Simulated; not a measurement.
# Zn3P: single points about a listed cell

Aim: see how energy, forces, stress and gap of Zn3P answer to moves of single atoms, further strains and shifts. Nothing is relaxed unless a step says so.

Method: DFT PBEsol, scalar-relativistic, plane waves, PAW.

### Step 1. The system as given

Symmetry: Pm-3m, No. 221, cubic system. Conventional cell: a = 3.976 Å, b = 3.976 Å, c = 3.976 Å, α = 90.00°, β = 90.00°, γ = 90.00°. Zn (site symmetry 4/mmm) is surrounded by 8 Zn at 2.81 Å and 4 P at 2.81 Å. P (site symmetry m-3m) has 12 Zn at 2.81 Å as nearest neighbours.

Coordinates:

```cif
data_structure
_symmetry_space_group_name_H-M 'Pm-3m'
_symmetry_Int_Tables_number 221
_cell_length_a 3.9755
_cell_length_b 3.9755
_cell_length_c 3.9755
_cell_angle_alpha 90.000
_cell_angle_beta 90.000
_cell_angle_gamma 90.000
_cell_volume 62.83
loop_
_atom_site_label
_atom_site_type_symbol
_atom_site_symmetry_multiplicity
_atom_site_Wyckoff_symbol
_atom_site_fract_x
_atom_site_fract_y
_atom_site_fract_z
_atom_site_occupancy
Zn1 Zn 3 c 0.00000 0.50000 0.50000 1
P1 P 1 a 0.00000 0.00000 0.00000 1
```

The structure comes from the Materials Project (structure only).

### Step 2. A distortion of lower symmetry

The change: strain xx, yy, zz, yz, xz, xy = -0.4, -0.4, -0.4, -2.0, -2.0, -2.0 %.

input.yaml reads:

```yaml
crystal:
  lattice:
    - [3.9583437622, -0.07951036, -0.07951036]
    - [-0.07951036, 3.9583437622, -0.07951036]
    - [-0.07951036, -0.07951036, 3.9583437622]
  atoms:
    - { symbol: Zn, position: [0.0, 0.5, 0.5] }
    - { symbol: Zn, position: [0.5, 0.0, 0.5] }
    - { symbol: Zn, position: [0.5, 0.5, 0.0] }
    - { symbol: P, position: [0.0, 0.0, 0.0] }
basis:
  ecutwfc: 420
kpoints:
  mp_grid: { grid: [9, 9, 9] }
hamiltonian:
  xc: pbesol
scf:
  occupations: { method: gaussian, width: 0.1 }
output:
  forces: true
  stress: true
  eigenvalues: true
```

Run with:

```bash
$ dft run input.yaml --threads 1 --pin off --max-ram 1331MiB --backend cpu --events-out ev --progress --plain --runs-dir out
```

Log:

```text
Warning: RAYON_NUM_THREADS=1 ignored (pool sized by the plan → 1); use --threads N
Engine: dft, x86_64-unknown-linux-gnu
Pseudopotentials: kind: paw
Pseudopotential: Zn, paw, valence charge 12, recommended cutoff 420 eV (normal), Zn.paw
Pseudopotential: P, paw, valence charge 5, recommended cutoff 420 eV (normal), P.paw
Functional definition: PBEsol
  exchange = pbesol_x
  correlation = pbesol_c
Crystal: 4 atoms, lattice volume = 61.945 Å³
Basis set: ecut = 420 eV, 1231 PW (Γ), exchange–correlation on 54×54×54 points (8 copies of the dense FFT grid, shifted against one another)
Bands: 25, of which v1, the nominal top of the filled ones, is band 21 counted from 1 (20 counted from 0)
Symmetry: 12 space group operations
Space group: R-3m (ITA 166), of the structure as read, at distance tolerance 4.0e-5 Å
k-points: 85 of 729
Non-local potential: Zn, projectors of the file, l = 0: 2, l = 1: 2, l = 2: 3, l = 3: 1
Non-local potential: P, projectors of the file, l = 0: 2, l = 1: 2, l = 2: 2
PAW form: soft (Blöchl's): semilocal exchange-correlation on the pseudo side does not see the compensation charge
PAW frozen core: Zn, regenerated for the run's functional, and the local potential with it (the file was generated under x = pbe(κ = 0.804, μ = 0.2195149727645171), c = pbe(β = 0.06672455060314922))
PAW frozen core: P, regenerated for the run's functional, and the local potential with it (the file was generated under x = pbe(κ = 0.804, μ = 0.2195149727645171), c = pbe(β = 0.06672455060314922))
PAW one-centre angular grid: Zn, 590 points (default); XC on 64 Gauss nodes
PAW one-centre angular grid: P, 110 points (default); XC on 64 Gauss nodes
Initial density: superposition of atomic densities (neutral atoms: chi_scale 0, normalization atom), corrected by the library's trained network
Initial wavefunctions: pseudopotential atomic-orbital guess
Functional: x = pbesol(κ = 0.804, μ = 0.12345679012345678), c = pbesol(β = 0.046)
SCF iter   1: F=—  HF=-10582.074721 eV  |F-HF|=—  |Δ(HF+E_count)|=         —  Δρ=5.44e-3  dr2=3.02e-2  ethr=1.77e-3  ⟨swp⟩=5.9  Hψ=9184  notcnv=0
preconditioner: auto → Kerker (q_TF=auto, 2.547 Å⁻¹)  [metal: Δε(μ)=0.064 eV  Ē_g=9.768 eV  σ=0.100 eV  W_gap=0.32  n_scr=18 (ndim 8)  ℏωp=30.2 eV  f_vac=0.000  D(μ)=1.30/eV (n_scr^D=6)]
SCF iter   2: F=—  HF=-10582.068948 eV  |F-HF|=—  |Δ(HF+E_count)|=   5.77e-3  Δρ=2.41e-3  dr2=8.76e-3  ethr=7.38e-5  ⟨swp⟩=2.3  Hψ=4485  notcnv=0
SCF iter   3: F=—  HF=-10582.067339 eV  |F-HF|=—  |Δ(HF+E_count)|=   1.61e-3  Δρ=1.81e-3  dr2=1.02e-3  ethr=2.14e-5  ⟨swp⟩=2.2  Hψ=3633  notcnv=0
SCF iter   4: F=—  HF=-10582.066676 eV  |F-HF|=—  |Δ(HF+E_count)|=   6.63e-4  Δρ=2.92e-4  dr2=3.39e-5  ethr=2.50e-6  ⟨swp⟩=2.0  Hψ=3578  notcnv=0
SCF iter   5: F=—  HF=-10582.066644 eV  |F-HF|=—  |Δ(HF+E_count)|=   3.25e-5  Δρ=6.42e-5  dr2=5.12e-6  ethr=8.26e-8  ⟨swp⟩=2.0  Hψ=3837  notcnv=0
SCF iter   6: F=—  HF=-10582.066642 eV  |F-HF|=—  |Δ(HF+E_count)|=   1.17e-6  Δρ=2.07e-5  dr2=3.49e-7  ethr=1.25e-8  ⟨swp⟩=2.3  Hψ=3317  notcnv=0
SCF iter   7: F=-10582.066642 eV  HF=-10582.066642 eV  |F-HF|=3.51e-9  |Δ(HF+E_count)|=   1.09e-7  Δρ=2.70e-6  dr2=7.41e-9  ethr=2.44e-10  ⟨swp⟩=7.9  Hψ=9985  notcnv=0
SCF 1 converged in 7 iterations: F = -10582.066642 eV  dr2 = 7.41e-9
SCF converged after 7 iterations
Free energy (F): -10582.066642 eV
Harris-Foulkes:  -10582.066642 eV  (|F-HF|=3.51e-9)
Internal energy: -10582.059382 eV  (E = F + TS)
E sigma→0 (E₀):  -10582.063012 eV
Entropy (-TS):   -0.007261 eV (-1.815 meV/atom)
Fermi energy:    10.607573 eV
--- Per-component energies (eV) ---
  E_band       = 153.303720
  E_kinetic    = 461.329209
  E_local      = -4973.331831  (includes V_loc(G=0)·N_el)
  E_nonlocal   = 1873.949063
  E_hartree    = 2098.364316
  E_xc         = -468.079757
  E_vxc        = -218.171406  (∫ρ·V_xc dr)
  E_paw        = -5921.416227  (= ΣΔE_a)
  E_vpaw       = -1187.199092  (= ΣTr[D̂ρ^β])
  E_aug_tail   = -0.001044  (compensation charges beyond the density's cutoff)
  E_ewald      = -3655.311272
  E_core_change = 2.438161  (= ΣΔE_core)
  E_smearing   = -0.007261  (= −TS)
  E_closure    = 0.000000  (closes the sum)
  Σ components = -10582.066642   (vs F -10582.066642, Δ=0.00e0)
--- Forces (eV/Å), atoms counted from 1 ---
  atom   1  Zn     0.00000000     0.00000000     0.00000000
  atom   2  Zn     0.00000000    -0.00000000     0.00000000
  atom   3  Zn     0.00000000    -0.00000000     0.00000000
  atom   4  P     -0.00000000    -0.00000000     0.00000000
  max |Σ_I F_I| component: 6.42e-29 eV/Å
--- Stress (GPa, compression-positive) ---
       -4.301898      -0.577401      -0.577401
       -0.577401      -4.301898      -0.577401
       -0.577401      -0.577401      -4.301898
  P = ⅓ Tr σ = -4.3019 GPa (-43.019 kbar)
--- Band table (eV; the first three rows and the last of 85) ---
  k-point 0: bands = ["-2.1535", "2.1472", "2.5497", "2.5497", "2.6009", "2.6694", "2.6694", "3.2027", "3.2027", "3.3098", "3.4553", "3.4553", "3.5901", "3.6873", "3.6873", "3.7135", "6.8637", "7.0960", "7.3412", "7.3412", "11.2120", "11.2120", "14.5175", "14.5175", "15.7302"]
  k-point 1: bands = ["-2.0597", "2.1783", "2.5620", "2.5668", "2.6134", "2.6604", "2.6997", "3.1859", "3.1931", "3.2937", "3.4337", "3.4557", "3.5721", "3.6383", "3.6540", "3.6985", "5.8101", "7.3356", "7.4937", "7.9028", "11.2996", "11.7654", "14.2335", "14.3213", "15.3606"]
  k-point 2: bands = ["-1.7920", "2.2492", "2.5821", "2.6147", "2.6226", "2.6516", "2.7838", "3.1444", "3.1670", "3.2483", "3.3742", "3.4548", "3.5049", "3.5221", "3.5557", "3.6936", "4.5836", "7.7294", "7.9129", "8.3225", "11.5687", "12.4418", "13.6104", "14.0094", "14.7688"]
  k-point 84: bands = ["-0.1987", "2.4499", "2.4891", "2.5855", "2.8822", "2.9983", "3.0169", "3.1724", "3.2231", "3.3047", "3.3327", "3.3380", "3.5266", "3.6018", "3.6436", "3.8562", "5.4934", "5.5121", "5.6455", "7.2299", "8.2722", "8.8541", "9.3573", "17.8413", "18.0602"]
```

Wall time 12 s (1 thread of an x86-64 CPU, shared host); peak memory 0.41 GiB.

### Step 3. One atom moved

The change: atom 4 (P) moved by 0.05 Å.

input.yaml reads:

```yaml
crystal:
  lattice:
    - [3.975518, 0.0, 0.0]
    - [0.0, 3.975518, 0.0]
    - [0.0, 0.0, 3.975518]
  atoms:
    - { symbol: Zn, position: [0.0, 0.5, 0.5] }
    - { symbol: Zn, position: [0.5, 0.0, 0.5] }
    - { symbol: Zn, position: [0.5, 0.5, 0.0] }
    - { symbol: P, position: [0.0045453196, -0.0009256655, -0.0103256984] }
basis:
  ecutwfc: 420
kpoints:
  mp_grid: { grid: [10, 10, 10] }
hamiltonian:
  xc: pbesol
scf:
  occupations: { method: gaussian, width: 0.1 }
output:
  forces: true
  stress: true
  eigenvalues: true
```

Run with:

```bash
$ dft run input.yaml --threads 1 --pin off --max-ram 1331MiB --backend cpu --events-out ev --progress --plain --runs-dir out
```

Log:

```text
Warning: RAYON_NUM_THREADS=1 ignored (pool sized by the plan → 1); use --threads N
[... 7 set-up lines as earlier in the session ...]
Crystal: 4 atoms, lattice volume = 62.832 Å³
Basis set: ecut = 420 eV, 1237 PW (Γ), exchange–correlation on 54×54×54 points (8 copies of the dense FFT grid, shifted against one another)
Bands: 25, of which v1, the nominal top of the filled ones, is band 21 counted from 1 (20 counted from 0)
Symmetry: 1 space group operations
Space group: P1 (ITA 1), of the structure as read, at distance tolerance 4.0e-5 Å
k-points: 504 of 1000 (time reversal used)
[... 10 set-up lines as earlier in the session ...]
SCF iter   1: F=—  HF=-10582.049321 eV  |F-HF|=—  |Δ(HF+E_count)|=         —  Δρ=4.94e-3  dr2=2.34e-2  ethr=1.77e-3  ⟨swp⟩=5.8  Hψ=54158  notcnv=0
preconditioner: auto → Kerker (q_TF=auto, 2.541 Å⁻¹)  [metal: Δε(μ)=0.001 eV  Ē_g=9.709 eV  σ=0.100 eV  W_gap=0.01  n_scr=18 (ndim 8)  ℏωp=30.0 eV  f_vac=0.000  D(μ)=1.23/eV (n_scr^D=6)]
SCF iter   2: F=—  HF=-10582.044968 eV  |F-HF|=—  |Δ(HF+E_count)|=   4.35e-3  Δρ=2.11e-3  dr2=6.81e-3  ethr=5.71e-5  ⟨swp⟩=2.4  Hψ=26929  notcnv=0
SCF iter   3: F=—  HF=-10582.043723 eV  |F-HF|=—  |Δ(HF+E_count)|=   1.25e-3  Δρ=1.62e-3  dr2=8.82e-4  ethr=1.66e-5  ⟨swp⟩=2.0  Hψ=21065  notcnv=0
SCF iter   4: F=—  HF=-10582.043201 eV  |F-HF|=—  |Δ(HF+E_count)|=   5.22e-4  Δρ=2.55e-4  dr2=2.47e-5  ethr=2.15e-6  ⟨swp⟩=2.0  Hψ=21276  notcnv=0
SCF iter   5: F=—  HF=-10582.043168 eV  |F-HF|=—  |Δ(HF+E_count)|=   3.37e-5  Δρ=5.28e-5  dr2=3.52e-6  ethr=6.03e-8  ⟨swp⟩=2.0  Hψ=22747  notcnv=0
SCF iter   6: F=—  HF=-10582.043167 eV  |F-HF|=—  |Δ(HF+E_count)|=   7.46e-7  Δρ=1.73e-5  dr2=2.32e-7  ethr=8.59e-9  ⟨swp⟩=2.2  Hψ=16899  notcnv=0
SCF iter   7: F=-10582.043167 eV  HF=-10582.043167 eV  |F-HF|=3.78e-9  |Δ(HF+E_count)|=   7.33e-8  Δρ=2.82e-6  dr2=6.90e-9  ethr=2.44e-10  ⟨swp⟩=7.4  Hψ=59255  notcnv=0
SCF 1 converged in 7 iterations: F = -10582.043167 eV  dr2 = 6.90e-9
SCF converged after 7 iterations
Free energy (F): -10582.043167 eV
Harris-Foulkes:  -10582.043167 eV  (|F-HF|=3.78e-9)
Internal energy: -10582.036914 eV  (E = F + TS)
E sigma→0 (E₀):  -10582.040040 eV
Entropy (-TS):   -0.006253 eV (-1.563 meV/atom)
Fermi energy:    10.357075 eV
--- Per-component energies (eV) ---
  E_band       = 146.310332
  E_kinetic    = 460.581609
  E_local      = -4998.107356  (includes V_loc(G=0)·N_el)
  E_nonlocal   = 1874.416369
  E_hartree    = 2107.508632
  E_xc         = -467.544937
  E_vxc        = -217.470458  (∫ρ·V_xc dr)
  E_paw        = -5921.944116  (= ΣΔE_a)
  E_vpaw       = -1188.127628  (= ΣTr[D̂ρ^β])
  E_aug_tail   = -0.001025  (compensation charges beyond the density's cutoff)
  E_ewald      = -3639.384250
  E_core_change = 2.438161  (= ΣΔE_core)
  E_smearing   = -0.006253  (= −TS)
  E_closure    = -0.000000  (closes the sum)
  Σ components = -10582.043167   (vs F -10582.043167, Δ=0.00e0)
--- Forces (eV/Å), atoms counted from 1 ---
  atom   1  Zn    -0.02800233    -0.00124622    -0.01329561
  atom   2  Zn     0.00614137     0.00570463    -0.01346232
  atom   3  Zn     0.00574706    -0.00118086     0.06349489
  atom   4  P      0.01611400    -0.00327756    -0.03673711
  max |Σ_I F_I| component: 1.54e-7 eV/Å
--- Stress (GPa, compression-positive) ---
       -5.275277      -0.001032      -0.011759
       -0.001032      -5.282215       0.002387
       -0.011759       0.002387      -5.245960
  P = ⅓ Tr σ = -5.2678 GPa (-52.678 kbar)
--- Band table (eV; the first three rows and the last of 504) ---
  k-point 0: bands = ["-2.2434", "2.0011", "2.4088", "2.4091", "2.4094", "2.5053", "2.5069", "3.0592", "3.0594", "3.0605", "3.2640", "3.2645", "3.4175", "3.4955", "3.4958", "3.4958", "6.5996", "7.1067", "7.1079", "7.1138", "10.9621", "10.9646", "14.6957", "14.6966", "14.7013"]
  k-point 1: bands = ["-2.1687", "2.0260", "2.4169", "2.4218", "2.4219", "2.4982", "2.5313", "3.0466", "3.0467", "3.0533", "3.2475", "3.2645", "3.4043", "3.4569", "3.4570", "3.4955", "5.7513", "7.2282", "7.2287", "7.6284", "11.0341", "11.4309", "14.4388", "14.4798", "14.4830"]
  k-point 2: bands = ["-1.9533", "2.0884", "2.4384", "2.4565", "2.4588", "2.4644", "2.5996", "3.0127", "3.0129", "3.0331", "3.1995", "3.2650", "3.3584", "3.3585", "3.3663", "3.4956", "4.6442", "7.5672", "7.5677", "8.0099", "11.2463", "12.2512", "13.8000", "13.8004", "14.2725"]
  k-point 503: bands = ["-0.2988", "2.3430", "2.3433", "2.3439", "2.7932", "2.7933", "2.7936", "3.0707", "3.0710", "3.0723", "3.1625", "3.1628", "3.4289", "3.4289", "3.4290", "3.8351", "5.3897", "5.3899", "5.3952", "7.4146", "8.1739", "8.1750", "8.1767", "18.2801", "18.2805"]
```

Wall time 1.8 min (1 thread of an x86-64 CPU, shared host); peak memory 0.86 GiB.

### Step 4. Summary of results

| step | case | energy (meV/atom) | pressure (GPa) | largest force (eV/Å) | gap on the mesh (eV) |
| --- | --- | --- | --- | --- | --- |
| 2 | a distortion of lower symmetry | +0.0 | -4.3 | 0.00 | 0.00 |
| 3 | one atom moved | +5.7* | -5.3 | 0.06 | 0.00 |

Energies are counted from step 2, with the smearing taken to zero; a star marks another k mesh, which can shift energies by itself, so starred rows don't rank against the others. A gap of 0.00 means none on the mesh at this level.

**Reading.** Among the distorted cells of the listed formula and level the largest force, 0.06 eV/Å, acts on Zn3 in step 3. The distorted cells of the listed formula and level show no gap on the mesh.
